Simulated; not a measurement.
# LaGd3Br4O4 (Amm2): melt, quench and glass, part 3 of 4

Aim: pack the atoms of LaGd3Br4O4 (Amm2) at random at 1.08 times the crystal's volume, melt them at 3794 K, quench, and relax to a glass.

DFT PBE, scalar-relativistic, plane waves, PAW. Earlier steps stand in the parts before.

## Step 14: Relaxing the quenched cell, volume free

input.yaml reads:

```yaml
crystal:
  lattice:
    - [6.7635090321, 0.0, 0.0]
    - [0.0, 6.7635090321, 0.0]
    - [0.0, 0.0, 6.7635090321]
  atoms:
    - { symbol: Br, position: [0.5871163754, 0.113232743, 0.8545068157] }
    - { symbol: Br, position: [0.254699725, 0.2503106049, 0.3229446032] }
    - { symbol: Br, position: [0.536900086, 0.5406366888, 0.624850188] }
    - { symbol: Br, position: [0.9360920941, 0.5893940102, 0.0890143624] }
    - { symbol: Gd, position: [0.8701312607, 0.7877595874, 0.53052122], spin: 7.467 }
    - { symbol: Gd, position: [0.3088059969, 0.9276704142, 0.5817730508], spin: 7.467 }
    - { symbol: Gd, position: [0.8937543759, 0.2763617711, 0.4638109828], spin: 7.467 }
    - { symbol: La, position: [0.5698004459, 0.8003754086, 0.0993926248] }
    - { symbol: O, position: [0.7390960139, 0.039303471, 0.3450303996] }
    - { symbol: O, position: [0.1288436619, 0.6657334811, 0.5907388001] }
    - { symbol: O, position: [0.3749496801, 0.7965197744, 0.2999669912] }
    - { symbol: O, position: [0.0275927303, 0.0758661908, 0.622665442] }
basis:
  ecutwfc: 420
kpoints:
  mp_grid: { grid: [1, 1, 1] }
hamiltonian:
  xc: pbe
scf:
  occupations: { method: gaussian, width: 0.05 }
  lower_state_search: "off"
output:
  forces: true
  stress: true
  eigenvalues: true
  populations: true
  hubbard: { sites: [{ species: Gd, l: f }] }
magnetization:
  spin_polarized: true
relax:
  adjacent_minimum: "off"
  f_tol: 0.05
  max_steps: 45
  cell: { stress_tol: 0.3, fix: [shape] }
```

Command:

```
dft run input.yaml --threads 8 --pin off --max-ram 14336MiB --backend cpu --events-out ev --progress --plain --runs-dir out
```

Output, cut to the lines that bear on the results:

```text
Warning: RAYON_NUM_THREADS=8 ignored (pool sized by the plan → 8); use --threads N
Gd: projections on atomic orbitals take those of the free atom [Kr 4d10] 4f7 5s2 5p6 5d1 6s2, of charge +0.00 (hamiltonian.pseudopotentials.projection_atoms); the dataset's partial waves leave at most 2.5e-4 of an orbital's norm unspanned inside its sphere
[...]
Starting moments: Σ|m| = 22.401 μB on 3 of 12 sites; this step starts from the density that it was given
[...]
spin=Collinear: Resta preconditioning applied to the charge; magnetization (m = ρ↑ − ρ↓) channel mixes plain (no charge-response kernel on spin).
[...]
SCF iter   3: F=—  HF=-47667.822088 eV  |F-HF|=—  |Δ(HF+E_count)|=   9.95e-1  Δρ=7.81e-3 (↑7.60e-3 ↓7.81e-3)  dr2=7.14e-1  dr2_m=1.82e-2  M=21.000 μB ∫|m|=21.076 μB  β_m=0.52  ethr=3.48e-4  ⟨swp⟩=4.5  Hψ=369  notcnv=0  defer=25
```

## Step 15: More of the same log: the quenched cell relaxed, volume free

The log, continued, cut to the lines that bear on the results:

```text
SCF iter   4: F=—  HF=-47667.703682 eV  |F-HF|=—  |Δ(HF+E_count)|=   1.18e-1  Δρ=1.08e-3 (↑8.45e-4 ↓1.08e-3)  dr2=1.30e-2  dr2_m=7.22e-4  M=21.000 μB ∫|m|=21.084 μB  β_m=0.63  ethr=3.48e-4  ⟨swp⟩=3.5  Hψ=285  notcnv=0  defer=25
[...]
relax step  23: F+E_penalty+E_count = -47670.42693502 eV  Δ(F+E_penalty+E_count) = -5.272e-4 eV  max|allowed force component| = 2.442e-2 eV/Å  Δτ_max = 0.0226 Å  P = -0.022 GPa  Ω = 362.523 Å³  energy of the carried Pulay correction = -5.065e-2 eV  fix = [alpha, beta, gamma, b/a, c/a]  [...]
```

## Step 16: More of the same log: the quenched cell relaxed, volume free

The log, continued:

```text
relax step  24: F+E_penalty+E_count = -47670.55179134 eV  Δ(F+E_penalty+E_count) = -1.249e-1 eV  max|allowed force component| = 3.041e-2 eV/Å  Δτ_max = 0.0000 Å  P = +0.491 GPa  Ω = 362.523 Å³  fix = [alpha, beta, gamma, b/a, c/a]  reactions: b/a -2.029, c/a +2.001 GPa; alpha +0.158, beta -0.495, gamma +0.062 GPa/rad  stress off target by 4.91e-1 GPa on what of the cell is left free  SCF on the basis re-selected at this cell (its energy is not comparable with the rows above)  (8 SCF iters)
relax step  25: F+E_penalty+E_count = -47670.55760152 eV  Δ(F+E_penalty+E_count) = -5.810e-3 eV  max|allowed force component| = 5.866e-2 eV/Å  Δτ_max = 0.0705 Å  P = +0.133 GPa  Ω = 368.615 Å³  energy of the carried Pulay correction = -5.829e-3 eV  fix = [alpha, beta, gamma, b/a, c/a]  reactions: b/a -2.105, c/a +2.221 GPa; alpha +0.200, beta -0.455, gamma -0.055 GPa/rad  (9 SCF iters, dr2 threshold 6.04e-7 eV, accepted)
relax step  26: F+E_penalty+E_count = -47670.55713008 eV  Δ(F+E_penalty+E_count) = +4.714e-4 eV  max|allowed force component| = 5.855e-2 eV/Å  Δτ_max = 0.0718 Å  P = -0.048 GPa  Ω = 372.018 Å³  energy of the carried Pulay correction = -9.451e-3 eV  fix = [alpha, beta, gamma, b/a, c/a]  reactions: b/a -2.076, c/a +2.296 GPa; alpha +0.201, beta -0.429, gamma -0.114 GPa/rad  (9 SCF iters, dr2 threshold 2.15e-7 eV, accepted)
relax step  27: F+E_penalty+E_count = -47670.55730213 eV  Δ(F+E_penalty+E_count) = -1.720e-4 eV  max|allowed force component| = 4.090e-2 eV/Å  Δτ_max = 0.0409 Å  P = -0.059 GPa  Ω = 373.172 Å³  energy of the carried Pulay correction = -1.074e-2 eV  fix = [alpha, beta, gamma, b/a, c/a]  reactions: b/a -2.078, c/a +2.328 GPa; alpha +0.199, beta -0.475, gamma -0.129 GPa/rad  (8 SCF iters, dr2 threshold 2.14e-7 eV, accepted)
relax step  28: F+E_penalty+E_count = -47670.55811850 eV  Δ(F+E_penalty+E_count) = -8.164e-4 eV  max|allowed force component| = 2.807e-2 eV/Å  Δτ_max = 0.0508 Å  P = -0.054 GPa  Ω = 373.506 Å³  energy of the carried Pulay correction = -1.112e-2 eV  fix = [alpha, beta, gamma, b/a, c/a]  reactions: b/a -2.046, c/a +2.316 GPa; alpha +0.172, beta -0.482, gamma -0.170 GPa/rad  (11 SCF iters, accepted)
Basis set: ecut = 420 eV, 7153 PW (Γ), exchange–correlation on 100×100×100 points (8 copies of the dense FFT grid, shifted against one another)
iter 1 solved again at ethr=4.28e-7 eV; its pass at ethr=3.10e-3 eV (dr2=5.01e-4 eV) is discarded
SCF iter   1: F=—  HF=-47670.561076 eV  |F-HF|=—  |Δ(HF+E_count)|=         —  Δρ=4.40e-5 (↑4.34e-5 ↓4.40e-5)  dr2=2.19e-6  dr2_m=1.10e-7  M=21.000 μB ∫|m|=21.077 μB  β_m=0.30  ethr=4.28e-7  ⟨swp⟩=5.0  Hψ=1336  notcnv=0
preconditioner: auto → Resta (q_TF=auto, 2.248 Å⁻¹)  ε∞=4.2  [insulator: Δε(μ)=2.589 eV  Ē_g=11.184 eV  σ=0.050 eV  W_gap=1.00  n_scr=80 (ndim 8)  ℏωp=20.1 eV  f_vac=0.250  D(μ)=0.00/eV (n_scr^D=0)  ε∞_Penn≈4.2]
spin=Collinear: Resta preconditioning applied to the charge; magnetization (m = ρ↑ − ρ↓) channel mixes plain (no charge-response kernel on spin).
SCF iter   2: F=—  HF=-47670.561796 eV  |F-HF|=—  |Δ(HF+E_count)|=   7.20e-4  Δρ=3.02e-5 (↑2.96e-5 ↓3.02e-5)  dr2=8.13e-7  dr2_m=5.71e-8  M=21.000 μB ∫|m|=21.077 μB  β_m=0.46  ethr=1.87e-9  ⟨swp⟩=3.0  Hψ=335  notcnv=0
SCF iter   3: F=—  HF=-47670.562411 eV  |F-HF|=—  |Δ(HF+E_count)|=   6.16e-4  Δρ=1.31e-5 (↑1.28e-5 ↓1.31e-5)  dr2=1.66e-7  dr2_m=1.14e-8  M=21.000 μB ∫|m|=21.077 μB  β_m=0.55  ethr=6.95e-10  ⟨swp⟩=2.0  Hψ=265  notcnv=0
SCF iter   4: F=—  HF=-47670.562550 eV  |F-HF|=—  |Δ(HF+E_count)|=   1.39e-4  Δρ=1.15e-6 (↑1.15e-6 ↓1.13e-6)  dr2=3.77e-9  dr2_m=2.63e-10  M=21.000 μB ∫|m|=21.077 μB  β_m=0.49  ethr=3.69e-12  ⟨swp⟩=6.5  Hψ=916  notcnv=0
SCF iter   5: F=-47670.562551 eV  HF=-47670.562551 eV  |F-HF|=1.46e-8  |Δ(HF+E_count)|=   4.50e-7  Δρ=4.34e-7 (↑3.51e-7 ↓4.34e-7)  dr2=1.30e-9  dr2_m=6.33e-11  M=21.000 μB ∫|m|=21.077 μB  ethr=3.22e-12  ⟨swp⟩=5.5  Hψ=621  notcnv=0
SCF 29 converged in 5 iterations: F = -47670.562551 eV  dr2 = 1.30e-9
relax step  29: F+E_penalty+E_count = -47670.56255057 eV  Δ(F+E_penalty+E_count) = -4.432e-3 eV  max|allowed force component| = 2.820e-2 eV/Å  Δτ_max = 0.0000 Å  P = -0.050 GPa  Ω = 373.506 Å³  fix = [alpha, beta, gamma, b/a, c/a]  reactions: b/a -2.047, c/a +2.316 GPa; alpha +0.171, beta -0.482, gamma -0.170 GPa/rad  stress off target by 4.97e-2 GPa on what of the cell is left free  SCF on the basis re-selected at this cell (its energy is not comparable with the rows above)  (5 SCF iters)
basis re-selected at this cell: Δ(F+E_penalty+E_count) = -4.432e-3 eV, ΔP = +0.004 GPa vs the last step (what re-selecting the basis moved, of the pressure what is left beyond the Pulay correction that the steps carried, after the strain that the cell walked since its last selection, with what the two solves' SCF thresholds leave and, on support functions, any second-order correction that the steps lacked; it is no measure of the basis error at this ecutwfc). The dense FFT grid was sized anew with the basis: this SCF ran on 50×50×50 points, the steps before it on 48×48×48, so part of this shift can come from that change (see relax.cell in the input reference). This SCF's stress stands 4.97e-2 GPa from its target on what of the cell is left free (relax.cell.stress_tol is 3.00e-1 GPa) and its largest allowed force component is 2.82e-2 eV/Å (relax.f_tol is 5.00e-2 eV/Å): within both
SCF converged after 5 iterations
Magnetization: 21.0000 μB (69.0000 up, 48.0000 down)
Absolute magnetization: 21.0780 μB (∫|ρ↑−ρ↓|, with the PAW one-centre terms)
Spin contamination: 0.0246 ħ² per cell (⟨S²⟩ above its minimum at these occupations)
Per-site moments (μB) at R_I (Å): [(-0.0011531799511954885, 1.2109619504260825), (-0.004462398835967693, 1.1824999763144943), (-5.824486726208385e-5, 1.2310548767842855), (-0.0008892458116962567, 1.1541907853796438), (6.797207983324814, 0.9504566646347967), (6.706506330085118, 0.8805904297133027), (6.704884552076186, 0.8726167291300371), (0.0027344390129405757, 0.8777527642491206), (0.011274973313146216, 0.8726167291300371), (0.013423579698863014, 0.8909293030933779), (0.0035088322813758635, 0.8777527642491206), (-0.004888906241278031, 0.9032408130229946)]
Free energy (F): -47670.562551 eV
Harris-Foulkes:  -47670.562551 eV  (|F-HF|=1.46e-8)
Internal energy: -47670.562551 eV  (E = F + TS)
E sigma→0 (E₀):  -47670.562551 eV
Fermi energy:    4.499647 eV
--- Per-component energies (eV) ---
  E_band       = -707.520423
  E_kinetic    = 2636.754035
  E_local      = -15596.876233  (includes V_loc(G=0)·N_el)
  E_nonlocal   = 1438.626001
  E_hartree    = 6540.175836
  E_xc         = -2196.071137
  E_vxc        = -1701.443335  (∫ρ·V_xc dr)
  E_paw        = -34384.421367  (= ΣΔE_a)
  E_vpaw       = -564.945111  (= ΣTr[D̂ρ^β])
  E_aug_tail   = 0.009722  (compensation charges beyond the density's cutoff)
  E_ewald      = -6108.759408
  E_smearing   = -0.000000  (= −TS)
  E_closure    = 0.000000  (closes the sum)
  Σ components = -47670.562551   (vs F -47670.562551, Δ=0.00e0)
--- Forces (eV/Å), atoms counted from 1 ---
  atom   1  Br     0.00534915     0.00869174     0.00534594
  atom   2  Br    -0.00670998    -0.00021119     0.00647948
  atom   3  Br    -0.01246717     0.00767815     0.00047656
  atom   4  Br     0.00040359     0.00351556     0.00264954
  atom   5  Gd    -0.01483523     0.00896873    -0.00047380
  atom   6  Gd    -0.00694280    -0.02819819    -0.00406704
  atom   7  Gd     0.00433702     0.01066037    -0.01412238
  atom   8  La    -0.00237556    -0.01688703    -0.00328627
  atom   9  O      0.00619331     0.01575034     0.02109491
  atom  10  O      0.01638582    -0.00143550    -0.00243399
  atom  11  O      0.01196802     0.00100315    -0.00697832
  atom  12  O     -0.00131391    -0.00954222    -0.00469568
  max |Σ_I F_I| component: 1.10e-5 eV/Å
--- Stress (GPa, compression-positive) ---
       -0.319008       0.170226       0.481882
        0.170226      -2.096397      -0.170970
        0.481882      -0.170970       2.266419
  P = ⅓ Tr σ = -0.0497 GPa (-0.497 kbar)
--- Band table (eV) ---
  k-point 0 ↑: bands = ["-39.8741", "-39.7067", "-39.4597", "-27.0738", "-17.8866", "-17.7171", "-17.5586", "-17.4291", "-17.2734", "-17.2315", "-17.0453", "-17.0289", "-16.8673", "-13.4687", "-13.3017", "-11.8962", "-11.5752", "-11.1488", "-10.3370", "-9.8349", "-9.7964", "-9.5516", "-9.2607", "-9.0507", "0.0022", "0.2333", "0.3503", "0.4729", "0.5278", "0.5371", "0.5627", "0.6282", "0.6448", "0.6535", "0.6773", "0.7291", "0.7360", "0.7585", "0.7914", "0.8017", "0.8237", "0.8780", "0.9535", "0.9827", "0.9988", "1.0455", "1.0734", "1.1187", "1.1481", "1.2022", "1.3698", "1.4517", "1.5574", "1.6068", "1.7274", "1.7799", "1.8739", "2.0102", "2.0860", "2.2894", "2.4318", "2.4985", "2.6069", "2.6785", "2.7129", "2.8359", "2.8654", "3.1121", "3.2053", "6.6624", "7.7147", "7.7275", "7.7447", "7.7735", "7.8264", "7.8462", "7.8844", "7.9834", "8.1761", "8.2083", "8.3345", "8.4168", "8.4862", "8.7301"]
  k-point 0 ↓: bands = ["-36.8284", "-36.6565", "-36.4225", "-27.0700", "-16.2371", "-16.0087", "-15.6782", "-15.3033", "-15.2732", "-15.1048", "-14.9240", "-14.8219", "-14.6640", "-13.1972", "-12.9463", "-11.4938", "-11.1995", "-11.0726", "-10.2063", "-9.7667", "-9.7588", "-9.4869", "-9.1851", "-9.0057", "0.2712", "0.5861", "0.8239", "0.8718", "1.1626", "1.2737", "1.3685", "1.4994", "1.5703", "1.6230", "1.6911", "1.7200", "1.9210", "1.9734", "2.1207", "2.3342", "2.3733", "2.4093", "2.4973", "2.5751", "2.6428", "2.7022", "2.9681", "3.1543", "5.7940", "5.8009", "5.9219", "5.9407", "5.9918", "6.0150", "6.0368", "6.0395", "6.0566", "6.0719", "6.0955", "6.1129", "6.1988", "6.2275", "6.2611", "6.2873", "6.3495", "6.3790", "6.4610", "6.5149", "6.5786", "6.9540", "7.7839", "7.7893", "7.8096", "7.8378", "7.8563", "7.8830", "7.9562", "8.4151", "8.5181", "8.6137", "8.7555", "8.8811", "8.9851", "9.0996"]
--- Relaxed structure (27 steps of the walk, 26 accepted, 2 SCFs on fresh bases) ---
  F+E_penalty+E_count = -47670.56255057 eV   max|allowed force component| = 2.820e-2 eV/Å   (the final SCF, on the basis selected at the relaxed cell)
  cell:  # Å, volume = 373.5056 Å³
    - [7.201655958927211, -6.810780207374725e-112, -7.920959986295413e-112]
    - [-6.810780207374725e-112, 7.201655958927211, -9.848860653200879e-112]
    - [-7.920959986295413e-112, -9.848860653200879e-112, 7.201655958927211]
  atoms:
    - { symbol: Br, position: [0.5700601891568283, -0.009992091004303559, 0.7947198575687743] }
    - { symbol: Br, position: [0.1950546177112585, 0.2832144502559611, 0.17383603157674865] }
    - { symbol: Br, position: [0.6054387077134882, 0.47064466985635073, 0.6233650012763571] }
    - { symbol: Br, position: [0.8376620136030225, 0.7089329932429755, 0.1221053486809374] }
    - { symbol: Gd, position: [0.8216149863312578, 0.8016243721840784, 0.4990723008293946] }
    - { symbol: Gd, position: [0.28360338741662494, 0.7658213113968898, 0.599101583997899] }
    - { symbol: Gd, position: [0.9840017569971157, 0.267312873891912, 0.5109604570354841] }
    - { symbol: La, position: [0.5451345990879284, 1.0587729554844163, 0.1957416139552363] }
    - { symbol: O, position: [0.7842567836649574, 0.10180797113450546, 0.3731384779906338] }
    - { symbol: O, position: [0.05117566205992463, 0.5838120598356368, 0.5462402080534857] }
    - { symbol: O, position: [0.4764335783222958, 0.8457583860008956, 0.38863662467213983] }
    - { symbol: O, position: [0.07334616403529888, -0.014545806779317508, 0.5982979749629099] }
--- Löwdin populations: 12 sites ---
  site symbol       q [e]    m [muB]
     0     Br      7.2193     0.0016
     1     Br      7.2753    -0.0051
     2     Br      7.3135     0.0030
     3     Br      7.3728     0.0016
     4     Gd     17.0263     6.9702
     5     Gd     17.0281     6.9581
     6     Gd     16.9611     6.9639
     7     La     10.1737     0.0076
     8      O      6.5292     0.0254
     9      O      6.6585     0.0348
    10      O      6.5410     0.0141
    11      O      6.6341     0.0110
  spilling = 0.002284 (of n_electrons = 117.000000)
--- Occupation matrices: 3 shells (Löwdin-built; ε = 2.00e-2, provisional) ---
  Gd4 f_4F: site group C1 (1)
  Gd4 f_4F up     Tr n = 6.9958  λ = 0.999 0.999 0.999 0.999 1.000 1.000 1.000  [7× z3 0.14 A(1.00)]
  Gd4 f_4F dn     Tr n = 0.1314  λ = 0.008 0.010 0.014 0.015 0.022 0.029 0.033  [7× z3 0.14 A(1.00)]
  Gd5 f_4F: site group C1 (1)
  Gd5 f_4F up     Tr n = 6.9932  λ = 0.997 0.999 0.999 0.999 1.000 1.000 1.000  [7× z3 0.14 A(1.00)]
  Gd5 f_4F dn     Tr n = 0.1561  λ = 0.003 0.007 0.014 0.020 0.029 0.040 0.043  [7× z3 0.14 A(1.00)]
  Gd6 f_4F: site group C1 (1)
  Gd6 f_4F up     Tr n = 6.9947  λ = 0.998 0.999 0.999 0.999 1.000 1.000 1.000  [7× z3 0.14 A(1.00)]
  Gd6 f_4F dn     Tr n = 0.1446  λ = 0.003 0.007 0.014 0.022 0.026 0.028 0.044  [7× z3 0.14 A(1.00)]
  Tr n, λ and their labels are of the run-group-symmetrised matrices; stabiliser: 1 of 2 elements of G0×{1,Θ} (closed), max defect 8.3e-16 at τ = 4.2e-3
```

Wall time 41 s (8 threads of Arm Neoverse V2, shared host); peak memory 0.64 GiB.

The steps of the relaxation:

| step | energy from step 1 (eV/cell) | largest force component (eV/Å) | pressure (GPa) | volume (Å³) |
| --- | --- | --- | --- | --- |
| 1 | 0.0000 | 2.6028 | 7.40 | 309.40 |
| 2 | -1.5043 | 0.8331 | 1.35 | 337.48 |
| 3 | -2.0063 | 0.6195 | 0.82 | 356.06 |
| 4 | -2.3445 | 0.4862 | 0.08 | 371.42 |
| 5 | -2.5366 | 0.3676 | 0.05 | 382.66 |
| 6 | -2.5712 | 0.4029 | -0.25 | 389.95 |
| 7 | -2.6685 | 0.2098 | -0.35 | 389.58 |
| 8 | -2.8219 | 0.4390 | -0.71 | 387.29 |
| 9 | -3.0409 | 0.5470 | -0.67 | 378.61 |
| 10 | -3.2340 | 0.8793 | 0.10 | 367.18 |
| 11 | -3.3540 | 1.2033 | 1.39 | 359.60 |
| 12 | -3.6049 | 0.5938 | 0.63 | 362.76 |
| 13x | -3.2147 | 1.4345 | 0.19 | 372.60 |
| 14 | -3.7435 | 0.5216 | 0.23 | 366.46 |
| 15 | -3.8416 | 0.1775 | -0.15 | 368.33 |
| 16 | -3.9680 | 0.1786 | -0.20 | 368.69 |
| 17 | -4.1042 | 0.1089 | -0.26 | 368.42 |
| 18 | -4.1696 | 0.1209 | -0.09 | 366.27 |
| 19 | -4.2089 | 0.0928 | 0.00 | 364.56 |
| 20 | -4.2238 | 0.1557 | -0.14 | 363.59 |
| 21 | -4.2283 | 0.0563 | 0.01 | 362.05 |
| 22 | -4.2292 | 0.0703 | 0.05 | 362.06 |
| 23 | -4.2297 | 0.0244 | -0.02 | 362.52 |
| 24 | -4.3545 | 0.0304 | 0.49 | 362.52 |
| 25 | -4.3603 | 0.0587 | 0.13 | 368.62 |
| 26 | -4.3599 | 0.0586 | -0.05 | 372.02 |
| 27 | -4.3600 | 0.0409 | -0.06 | 373.17 |
| 28 | -4.3609 | 0.0281 | -0.05 | 373.51 |
| 29 | -4.3653 | 0.0282 | -0.05 | 373.51 |

Step 1 is the start. Steps 24, 29 repeat the geometry before on a plane-wave basis chosen anew for that cell, so the energy can jump there without any move; the table keeps such jumps. 1 step was tried and not accepted (13; marked x where the table lists them).

| input's cell | before | after | change |
| --- | --- | --- | --- |
| a (Å) | 6.764 | 7.202 | +6.5 % |
| b (Å) | 6.764 | 7.202 | +6.5 % |
| c (Å) | 6.764 | 7.202 | +6.5 % |
| volume (Å³/atom) | 25.78 | 31.13 | +20.7 % |

The atom that moved most is La8, by 1.99 Å, apart from the change of the cell.

(Continued in part 4 of 4.)
